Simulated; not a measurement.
# BBrH₅NOSi: one molecule under many settings

How do the results and run time of BBrH₅NOSi respond when the settings are drawn wide?

Method: the settings change from run to run; program: unnamed code, Gaussian basis.

## Step 1: The molecule

An earlier PBE0-D4 in a triple-zeta def2 set relaxation fixed the geometry.

SMILES `NB(Br)O[SiH3]`, 10 atoms, charge 0, spin multiplicity 1.

Atoms are counted from 1 here; the program's logs count them from 0.

Bond lengths: N1–B2 1.391 Å, N1–H6 1.003 Å, N1–H7 1.006 Å, B2–Br3 1.959 Å, B2–O4 1.352 Å, O4–Si5 1.655 Å, Si5–H8 1.482 Å, Si5–H9 1.483 Å, Si5–H10 1.483 Å. Angles: B2–N1–H6 123.1°, B2–N1–H7 121.5°, H6–N1–H7 115.4°, N1–B2–Br3 118.2°, N1–B2–O4 122.0°, Br3–B2–O4 119.8°, B2–O4–Si5 133.2°, O4–Si5–H8 105.8°, O4–Si5–H9 110.5°, O4–Si5–H10 110.5°, H8–Si5–H9 110.0°, H8–Si5–H10 110.0°, H9–Si5–H10 110.1°.

## Step 2: LC-wPBE/def2-TZVPP

This run has charge +1, multiplicity 2, coordinates scaled by 1.12, high accuracy, the search for lower states set to full.

Input file in.yaml:

```yaml
crystal:
  periodic: [false, false, false]
  atoms:
    - {symbol: N, position_ang: [-0.379941, 1.422896, 1.942908]}
    - {symbol: B, position_ang: [0.254322, 0.526956, 0.837774]}
    - {symbol: Br, position_ang: [2.414211, 0.152929, 0.918752]}
    - {symbol: O, position_ang: [-0.574353, -0.082120, -0.274106]}
    - {symbol: Si, position_ang: [-0.157681, -1.167213, -1.717861]}
    - {symbol: H, position_ang: [0.216678, 1.883702, 2.775698]}
    - {symbol: H, position_ang: [-1.482759, 1.650938, 1.954458]}
    - {symbol: H, position_ang: [-1.591653, -1.435317, -2.508704]}
    - {symbol: H, position_ang: [0.913576, -0.401107, -2.729684]}
    - {symbol: H, position_ang: [0.480562, -2.608895, -1.195876]}
basis:
  gaussian: {orbitals: def2-TZVPP}
total_charge: 1
magnetization: {spin_polarized: true, initial_magnetization: 1}
hamiltonian: {xc: {name: LC-wPBE}}
accuracy: high
scf: {lower_state_search: full}
output: {forces: true}
```

On the command line:

```console
$ dft run in.yaml --threads 4 --pin off --events-out ev --progress --plain --max-ram 10444MiB
```

Standard output:

```text
Functional definition: LC-wPBE
  name "LC-wPBE"
  cite "Vydrov & Scuseria, J. Chem. Phys. 125, 234109 (2006) doi:10.1063/1.2409292"
  cite "Heyd & Scuseria, J. Chem. Phys. 120, 7274 (2004) doi:10.1063/1.1668634"
  cite "Ernzerhof & Perdew, J. Chem. Phys. 109, 3313 (1998) doi:10.1063/1.476928"
  cite "Perdew, Burke & Ernzerhof, Phys. Rev. Lett. 77, 3865 (1996) doi:10.1103/PhysRevLett.77.3865"
  parent pbe
  parameter omega = 0.4/bohr
  exchange = pbe_x_sr(omega) + exact_x_lr(omega)
  correlation = pbe_c
4320 factors; integrals over basis functions are off by at most 3.8e-8 eV
885 factors; integrals over basis functions are off by at most 2.4e-9 eV
mean field evaluation 1: about -82181.5359 eV, gradient 6.2e1 eV
mean field evaluation 2: about -82181.5389 eV, gradient 6.2e1 eV
mean field evaluation 4: about -82194.9709 eV, gradient 1.5e1 eV
mean field evaluation 8: about -82196.6757 eV, gradient 2.2e0 eV
mean field evaluation 16: about -82197.0096 eV, gradient 2.1e-1 eV
mean field evaluation 32: about -82197.0120 eV, gradient 5.9e-4 eV
mean field evaluation 64: about -82196.1853 eV, gradient 9.8e0 eV
mean field evaluation 96: about -82143.9461 eV, gradient 6.0e1 eV
mean field evaluation 128: about -82137.2757 eV, gradient 6.6e1 eV
mean field evaluation 160: about -82197.0032 eV, gradient 1.7e0 eV
mean field -82197.30410637 eV, -3020.6952105754 hartree, gradient 2.7e-8 eV, S^2 0.764474; 11 other end points of the search recorded, 0 dependent functions left out
the calculation of the forces begins
reference -82197.30410637 eV, -3020.6952105754 hartree; 37, 36 occupied and 216, 217 virtual orbitals, 4320 factors
Total energy: -82197.30410637 eV, -3020.6952105754 hartree
Atom 0 at    -0.379941     1.422896     1.942908 Å, force    -0.942164     0.809031     0.893193 eV/Å
Atom 1 at     0.254322     0.526956     0.837774 Å, force     0.270122    -2.970654    -4.189642 eV/Å
Atom 2 at     2.414211     0.152929     0.918752 Å, force    -3.959335     0.869552     0.115361 eV/Å
Atom 3 at    -0.574353    -0.082120    -0.274106 Å, force     3.531879     1.815341     3.610886 eV/Å
Atom 4 at    -0.157681    -1.167213    -1.717861 Å, force     0.060659    -0.472001    -0.661675 eV/Å
Atom 5 at     0.216678     1.883702     2.775698 Å, force    -1.611627    -1.355563    -2.408990 eV/Å
Atom 6 at    -1.482759     1.650938     1.954458 Å, force     3.111102    -0.655531    -0.050201 eV/Å
Atom 7 at    -1.591653    -1.435317    -2.508704 Å, force     2.110245     0.583852     1.436377 eV/Å
Atom 8 at     0.913576    -0.401107    -2.729684 Å, force    -1.604825    -0.940856     1.758975 eV/Å
Atom 9 at     0.480562    -2.608895    -1.195876 Å, force    -0.966058     2.316828    -0.504283 eV/Å
Dipole moment:    -1.233595     0.858806     0.880000 e Å
```

Run time: 81 s. Hardware: 4 threads of Arm Neoverse V1, shared host; peak memory 2.2 GiB.

Largest force 5.367 eV/Å, ⟨S²⟩ 0.764.

## Step 3: wB97/6-31G*

Options: multiplicity 3, restricted open-shell orbitals.

Input file in.yaml:

```yaml
crystal:
  periodic: [false, false, false]
  atoms:
    - {symbol: N, position_ang: [-0.339233, 1.270443, 1.734739]}
    - {symbol: B, position_ang: [0.227073, 0.470496, 0.748012]}
    - {symbol: Br, position_ang: [2.155545, 0.136544, 0.820315]}
    - {symbol: O, position_ang: [-0.512816, -0.073321, -0.244737]}
    - {symbol: Si, position_ang: [-0.140787, -1.042154, -1.533804]}
    - {symbol: H, position_ang: [0.193462, 1.681876, 2.478302]}
    - {symbol: H, position_ang: [-1.323892, 1.474051, 1.745052]}
    - {symbol: H, position_ang: [-1.421119, -1.281533, -2.239914]}
    - {symbol: H, position_ang: [0.815693, -0.358131, -2.437218]}
    - {symbol: H, position_ang: [0.429073, -2.329370, -1.067746]}
basis:
  gaussian: {orbitals: "6-31G*"}
magnetization: {spin_polarized: false, initial_magnetization: 2}
hamiltonian: {xc: {name: wB97}}
```

The command is unchanged.

Standard output:

```text
Functional definition: wB97
  name "wB97"
  cite "Chai & Head-Gordon, J. Chem. Phys. 128, 084106 (2008) doi:10.1063/1.2834918"
  cite "Becke, J. Chem. Phys. 107, 8554 (1997) doi:10.1063/1.475007"
  parameter omega = 0.4/bohr
  parameter cx1 = 1.13116
  parameter cx2 = -2.74915
  parameter cx3 = 12.0900
  parameter cx4 = -5.71642
  parameter css1 = -2.55352
  parameter css2 = 11.8926
  parameter css3 = -26.9452
  parameter css4 = 17.0927
  parameter cos1 = 3.99051
  parameter cos2 = -17.0066
  parameter cos3 = 1.07292
  parameter cos4 = 8.88211
  # The coefficients of nought are those of the uniform gas.
  exchange = spin_sum(e_x_unif_sr(omega)*poly(b97_u_x, 1, cx1, cx2, cx3, cx4)) + exact_x_lr(omega)
  correlation = spin_sum(e_c_pw_same_spin*poly(b97_u_same, 1, css1, css2, css3, css4))
      + integral(e_c_pw_opposite_spin*poly(b97_u_opposite, 1, cos1, cos2, cos3, cos4))
1240 factors; their error is unknown
381 factors; integrals over basis functions are off by at most 2.0e-5 eV
mean field evaluation 1: about -82202.4085 eV, gradient 5.4e1 eV
mean field evaluation 2: about -82185.8628 eV, gradient 9.5e1 eV
mean field evaluation 4: about -82208.3453 eV, gradient 9.2e0 eV
mean field evaluation 8: about -82208.7732 eV, gradient 3.4e0 eV
mean field evaluation 16: about -82209.1018 eV, gradient 2.6e0 eV
mean field evaluation 32: about -82039.8691 eV, gradient 3.6e2 eV
mean field evaluation 64: about -82209.0108 eV, gradient 1.7e-3 eV
mean field -82209.17424780 eV, -3021.1314302270 hartree, gradient 6.5e-6 eV, S^2 2.000000; 8 other end points of the search recorded, 0 dependent functions left out
reference -82209.17424304 eV, -3021.1314300520 hartree; 38, 36 occupied and 71, 73 virtual orbitals, 1240 factors
Total energy: -82209.17424304 eV, -3021.1314300520 hartree
```

It took 28 s on 4 threads of Arm Neoverse V1, shared host.

## Step 4: B97/aug-pcseg-2

Set apart from the defaults: charge +1, multiplicity 2, coordinates scaled by 1.25, high accuracy.

Input file in.yaml:

```yaml
crystal:
  periodic: [false, false, false]
  atoms:
    - {symbol: N, position_ang: [-0.424041, 1.588053, 2.168424]}
    - {symbol: B, position_ang: [0.283842, 0.588120, 0.935015]}
    - {symbol: Br, position_ang: [2.694431, 0.170680, 1.025393]}
    - {symbol: O, position_ang: [-0.641019, -0.091652, -0.305922]}
    - {symbol: Si, position_ang: [-0.175983, -1.302693, -1.917255]}
    - {symbol: H, position_ang: [0.241828, 2.102346, 3.097878]}
    - {symbol: H, position_ang: [-1.654865, 1.842564, 2.181315]}
    - {symbol: H, position_ang: [-1.776398, -1.601916, -2.799893]}
    - {symbol: H, position_ang: [1.019616, -0.447664, -3.046522]}
    - {symbol: H, position_ang: [0.536341, -2.911713, -1.334683]}
basis:
  gaussian: {orbitals: aug-pcseg-2}
total_charge: 1
magnetization: {spin_polarized: true, initial_magnetization: 1}
hamiltonian: {xc: {name: B97}}
accuracy: high
output: {forces: true}
```

The command is unchanged.

Standard output:

```text
Functional definition: B97
  name "B97"
  cite "Becke, J. Chem. Phys. 107, 8554 (1997) doi:10.1063/1.475007"
  parameter cx = 0.1943
  parameter cx0 = 0.8094
  parameter cx1 = 0.5073
  parameter cx2 = 0.7481
  parameter css0 = 0.1737
  parameter css1 = 2.3487
  parameter css2 = -2.4868
  parameter cos0 = 0.9454
  parameter cos1 = 0.7471
  parameter cos2 = -4.5961
  exchange = spin_sum(e_x_unif_s*poly(b97_u_x, cx0, cx1, cx2)) + cx*exact_x
  correlation = spin_sum(e_c_pw_same_spin*poly(b97_u_same, css0, css1, css2))
      + integral(e_c_pw_opposite_spin*poly(b97_u_opposite, cos0, cos1, cos2))
5684 factors; integrals over basis functions are off by at most 5.0e-9 eV
mean field evaluation 1: about -82176.7545 eV, gradient 7.8e1 eV
mean field evaluation 2: about -81970.0800 eV, gradient 1.7e2 eV
mean field evaluation 4: about -82189.3764 eV, gradient 5.1e1 eV
mean field evaluation 8: about -82201.2672 eV, gradient 1.1e1 eV
mean field evaluation 16: about -82202.2232 eV, gradient 4.0e-1 eV
mean field evaluation 32: about -82202.2269 eV, gradient 1.5e-3 eV
mean field evaluation 64: about -82202.1945 eV, gradient 1.6e0 eV
mean field evaluation 96: about -82202.1820 eV, gradient 9.3e-1 eV
mean field -82202.22689729 eV, -3020.8761198047 hartree, gradient 7.4e-8 eV, S^2 0.776053; 10 other end points of the search recorded, 0 dependent functions left out
the calculation of the forces begins
reference -82202.22690272 eV, -3020.8761200042 hartree; 37, 36 occupied and 325, 326 virtual orbitals, 5684 factors
Total energy: -82202.22690272 eV, -3020.8761200042 hartree
Atom 0 at    -0.424041     1.588053     2.168424 Å, force    -0.335205     0.216089     0.215350 eV/Å
Atom 1 at     0.283842     0.588120     0.935015 Å, force    -1.848770    -1.118505    -2.136910 eV/Å
Atom 2 at     2.694431     0.170680     1.025393 Å, force    -3.537060     0.731360     0.037917 eV/Å
Atom 3 at    -0.641019    -0.091652    -0.305922 Å, force     3.885606     1.332503     3.017873 eV/Å
Atom 4 at    -0.175983    -1.302693    -1.917255 Å, force     0.039543    -0.304481    -0.426143 eV/Å
Atom 5 at     0.241828     2.102346     3.097878 Å, force    -2.622109    -2.111728    -3.784637 eV/Å
Atom 6 at    -1.654865     1.842564     2.181315 Å, force     4.907553    -1.032336    -0.076734 eV/Å
Atom 7 at    -1.776398    -1.601916    -2.799893 Å, force     2.683936     0.707678     1.776439 eV/Å
Atom 8 at     1.019616    -0.447664    -3.046522 Å, force    -1.989124    -1.262421     2.114065 eV/Å
Atom 9 at     0.536341    -2.911713    -1.334683 Å, force    -1.184372     2.841840    -0.737217 eV/Å
Dipole moment:    -1.160605     0.557700     0.467679 e Å
```

It took 6.3 min on 4 threads of Arm Neoverse V1, shared host; peak memory 5.7 GiB.

Largest force 5.097 eV/Å, ⟨S²⟩ 0.776.

## Step 5: RPA/def2-mTZVPP

Set apart from the defaults: relativity set to scalar, high accuracy.

Input file in.yaml:

```yaml
crystal:
  periodic: [false, false, false]
  atoms:
    - {symbol: N, position_ang: [-0.339233, 1.270443, 1.734739]}
    - {symbol: B, position_ang: [0.227073, 0.470496, 0.748012]}
    - {symbol: Br, position_ang: [2.155545, 0.136544, 0.820315]}
    - {symbol: O, position_ang: [-0.512816, -0.073321, -0.244737]}
    - {symbol: Si, position_ang: [-0.140787, -1.042154, -1.533804]}
    - {symbol: H, position_ang: [0.193462, 1.681876, 2.478302]}
    - {symbol: H, position_ang: [-1.323892, 1.474051, 1.745052]}
    - {symbol: H, position_ang: [-1.421119, -1.281533, -2.239914]}
    - {symbol: H, position_ang: [0.815693, -0.358131, -2.437218]}
    - {symbol: H, position_ang: [0.429073, -2.329370, -1.067746]}
basis:
  gaussian: {orbitals: def2-mTZVPP}
hamiltonian: {xc: {name: HF}, pseudopotentials: {relativity: scalar}}
correlation: {method: rpa}
accuracy: high
```

The command is unchanged.

Standard output:

```text
Functional definition: HF
  name "HF"
  cite "Fock, Z. Phys. 61, 126 (1930) doi:10.1007/BF01340294"
  parent pbe
  exchange = exact_x
  correlation = 0
3077 factors; integrals over basis functions are off by at most 1.5e-8 eV
mean field evaluation 1: about -82824.3670 eV, gradient 4.4e1 eV
mean field evaluation 2: about -82824.4007 eV, gradient 4.4e1 eV
mean field evaluation 4: about -82828.1615 eV, gradient 3.8e0 eV
mean field evaluation 8: about -82828.2097 eV, gradient 2.5e-4 eV
mean field -82828.20973113 eV, -3043.8805646419 hartree, gradient 2.5e-8 eV, S^2 0.000000; 0 other end points of the search recorded, 0 dependent functions left out
17 core orbitals not correlated: weight in the atoms' cores, before any rotation towards them, 1.000 or more for the frozen orbitals, at most 0.000 for the correlated occupied ones
reference -82828.20973113 eV, -3043.8805646419 hartree; 20, 20 occupied and 118, 118 virtual orbitals, 3077 factors
Total energy: -82853.00170002 eV, -3044.7916526941 hartree
Relativity: scalar
```

Run time: 12 s. Hardware: 4 threads of Arm Neoverse V1, shared host; peak memory 0.89 GiB.

## Step 6: wB97X/aug-cc-pVTZ

Set apart from the defaults: unrestricted orbitals, high accuracy, the search for lower states set to full.

Edit in.yaml of step 5 so:

```diff
@@ -14,5 +14,7 @@
 basis:
-  gaussian: {orbitals: def2-mTZVPP}
-hamiltonian: {xc: {name: HF}, pseudopotentials: {relativity: scalar}}
-correlation: {method: rpa}
+  gaussian: {orbitals: aug-cc-pVTZ}
+magnetization: {spin_polarized: true, initial_magnetization: 0}
+hamiltonian: {xc: {name: wB97X}}
 accuracy: high
+scf: {lower_state_search: full}
+output: {forces: true}
```

Launched as before.

Standard output:

```text
Functional definition: wB97X
  name "wB97X"
  cite "Chai & Head-Gordon, J. Chem. Phys. 128, 084106 (2008) doi:10.1063/1.2834918"
  cite "Becke, J. Chem. Phys. 107, 8554 (1997) doi:10.1063/1.475007"
  parameter omega = 0.3/bohr
  parameter cx = 0.157706
  parameter cx1 = 0.726479
  parameter cx2 = 1.04760
  parameter cx3 = -5.70635
  parameter cx4 = 13.2794
  parameter css1 = -4.33879
  parameter css2 = 18.2308
  parameter css3 = -31.7430
  parameter css4 = 17.2901
  parameter cos1 = 2.37031
  parameter cos2 = -11.3995
  parameter cos3 = 6.58405
  parameter cos4 = -3.78132
  # The coefficients of nought are those of the uniform gas.
  exchange = spin_sum(e_x_unif_sr(omega)*poly(b97_u_x, 1 - cx, cx1, cx2, cx3, cx4)) + cx*exact_x_sr(omega)
      + exact_x_lr(omega)
  correlation = spin_sum(e_c_pw_same_spin*poly(b97_u_same, 1, css1, css2, css3, css4))
      + integral(e_c_pw_opposite_spin*poly(b97_u_opposite, 1, cos1, cos2, cos3, cos4))
5491 factors; integrals over basis functions are off by at most 4.5e-9 eV
832 factors; integrals over basis functions are off by at most 2.2e-9 eV
mean field evaluation 1: about -82218.5115 eV, gradient 4.8e1 eV
mean field evaluation 2: about -82218.6211 eV, gradient 4.8e1 eV
mean field evaluation 4: about -82226.2727 eV, gradient 4.4e0 eV
mean field evaluation 8: about -82226.3571 eV, gradient 3.0e-1 eV
mean field evaluation 16: about -82226.3577 eV, gradient 1.5e-4 eV
mean field -82226.35774634 eV, -3021.7629121509 hartree, gradient 7.7e-8 eV, S^2 0.000000; 0 other end points of the search recorded, 0 dependent functions left out
the calculation of the forces begins
reference -82226.35773905 eV, -3021.7629118830 hartree; 37, 37 occupied and 325, 325 virtual orbitals, 5491 factors
Total energy: -82226.35773905 eV, -3021.7629118830 hartree
Atom 0 at    -0.339233     1.270443     1.734739 Å, force    -0.110254     0.145251     0.177276 eV/Å
Atom 1 at     0.227073     0.470496     0.748012 Å, force     0.076050    -0.019615    -0.006249 eV/Å
Atom 2 at     2.155545     0.136544     0.820315 Å, force     0.069006    -0.010266     0.004771 eV/Å
Atom 3 at    -0.512816    -0.073321    -0.244737 Å, force    -0.081076     0.094690     0.112871 eV/Å
Atom 4 at    -0.140787    -1.042154    -1.533804 Å, force    -0.004748    -0.198722    -0.287419 eV/Å
Atom 5 at     0.193462     1.681876     2.478302 Å, force    -0.032346    -0.015474    -0.031571 eV/Å
Atom 6 at    -1.323892     1.474051     1.745052 Å, force     0.064007    -0.013843    -0.001284 eV/Å
Atom 7 at    -1.421119    -1.281533    -2.239914 Å, force     0.039459    -0.001327     0.009337 eV/Å
Atom 8 at     0.815693    -0.358131    -2.437218 Å, force    -0.013988    -0.011424     0.025689 eV/Å
Atom 9 at     0.429073    -2.329370    -1.067746 Å, force    -0.006111     0.030731    -0.003422 eV/Å
Dipole moment:    -0.329153     0.163957     0.140945 e Å
```

It took 3.4 min on 4 threads of Arm Neoverse V1, shared host; peak memory 6.7 GiB.

Largest force 0.349 eV/Å, dipole 1.89 D, ⟨S²⟩ 0.000.

## Step 7: r2SCAN0/aug-cc-pVDZ

Edit in.yaml of step 6 so:

```diff
@@ -14,7 +14,4 @@
 basis:
-  gaussian: {orbitals: aug-cc-pVTZ}
-magnetization: {spin_polarized: true, initial_magnetization: 0}
-hamiltonian: {xc: {name: wB97X}}
-accuracy: high
-scf: {lower_state_search: full}
+  gaussian: {orbitals: aug-cc-pVDZ}
+hamiltonian: {xc: {name: r2SCAN0}}
 output: {forces: true}
```

Launched as before.

Standard output:

```text
Functional definition: r2SCAN0
  name "r2SCAN0"
  cite "Bursch, Neugebauer, Ehlert & Grimme, J. Chem. Phys. 156, 134105 (2022) doi:10.1063/5.0086040"
  cite "Furness, Kaplan, Ning, Perdew & Sun, J. Phys. Chem. Lett. 11, 8208 (2020) doi:10.1021/acs.jpclett.0c02405"
  cite "Furness, Kaplan, Ning, Perdew & Sun, J. Phys. Chem. Lett. 11, 9248 (2020) doi:10.1021/acs.jpclett.0c03077"
  parent r2scan
  parameter a = 0.25
  parameter k0 = 0.174
  parameter k1 = 0.065
  parameter a1 = 4.9479
  exchange = (1 - a)*r2scan_x(k0 = k0, k1 = k1, a1 = a1) + a*exact_x
  correlation = r2scan_c
1767 factors; integrals over basis functions are off by at most 7.1e-4 eV
mean field evaluation 1: about -82209.9023 eV, gradient 7.0e1 eV
mean field evaluation 2: about -82199.4043 eV, gradient 9.8e1 eV
mean field evaluation 4: about -82218.9959 eV, gradient 5.9e0 eV
mean field evaluation 8: about -82219.0921 eV, gradient 1.8e-1 eV
mean field evaluation 16: about -82219.0922 eV, gradient 1.6e-5 eV
mean field -82219.09219140 eV, -3021.4959079315 hartree, gradient 1.6e-5 eV, S^2 0.000000; 0 other end points of the search recorded, 0 dependent functions left out
the calculation of the forces begins
reference -82219.09221312 eV, -3021.4959087299 hartree; 37, 37 occupied and 140, 140 virtual orbitals, 1767 factors
Total energy: -82219.09221312 eV, -3021.4959087299 hartree
Atom 0 at    -0.339233     1.270443     1.734739 Å, force     0.006526     0.040162     0.059840 eV/Å
Atom 1 at     0.227073     0.470496     0.748012 Å, force    -0.032544    -0.006841    -0.019310 eV/Å
Atom 2 at     2.155545     0.136544     0.820315 Å, force     0.019769    -0.004855    -0.001638 eV/Å
Atom 3 at    -0.512816    -0.073321    -0.244737 Å, force    -0.273412     0.639669     0.842919 eV/Å
Atom 4 at    -0.140787    -1.042154    -1.533804 Å, force     0.250896    -0.617854    -0.818236 eV/Å
Atom 5 at     0.193462     1.681876     2.478302 Å, force    -0.009084    -0.017715    -0.028112 eV/Å
Atom 6 at    -1.323892     1.474051     1.745052 Å, force     0.023786    -0.017921    -0.018670 eV/Å
Atom 7 at    -1.421119    -1.281533    -2.239914 Å, force    -0.075447    -0.003132    -0.025724 eV/Å
Atom 8 at     0.815693    -0.358131    -2.437218 Å, force     0.056706     0.054009    -0.037110 eV/Å
Atom 9 at     0.429073    -2.329370    -1.067746 Å, force     0.032804    -0.065520     0.046040 eV/Å
Dipole moment:    -0.349143     0.167950     0.140957 e Å
```

Run time: 8.5 s. Hardware: 4 threads of Arm Neoverse V1, shared host; peak memory 0.64 GiB.

Largest force 1.093 eV/Å, dipole 1.98 D.

(Continued in part 2 of 2.)
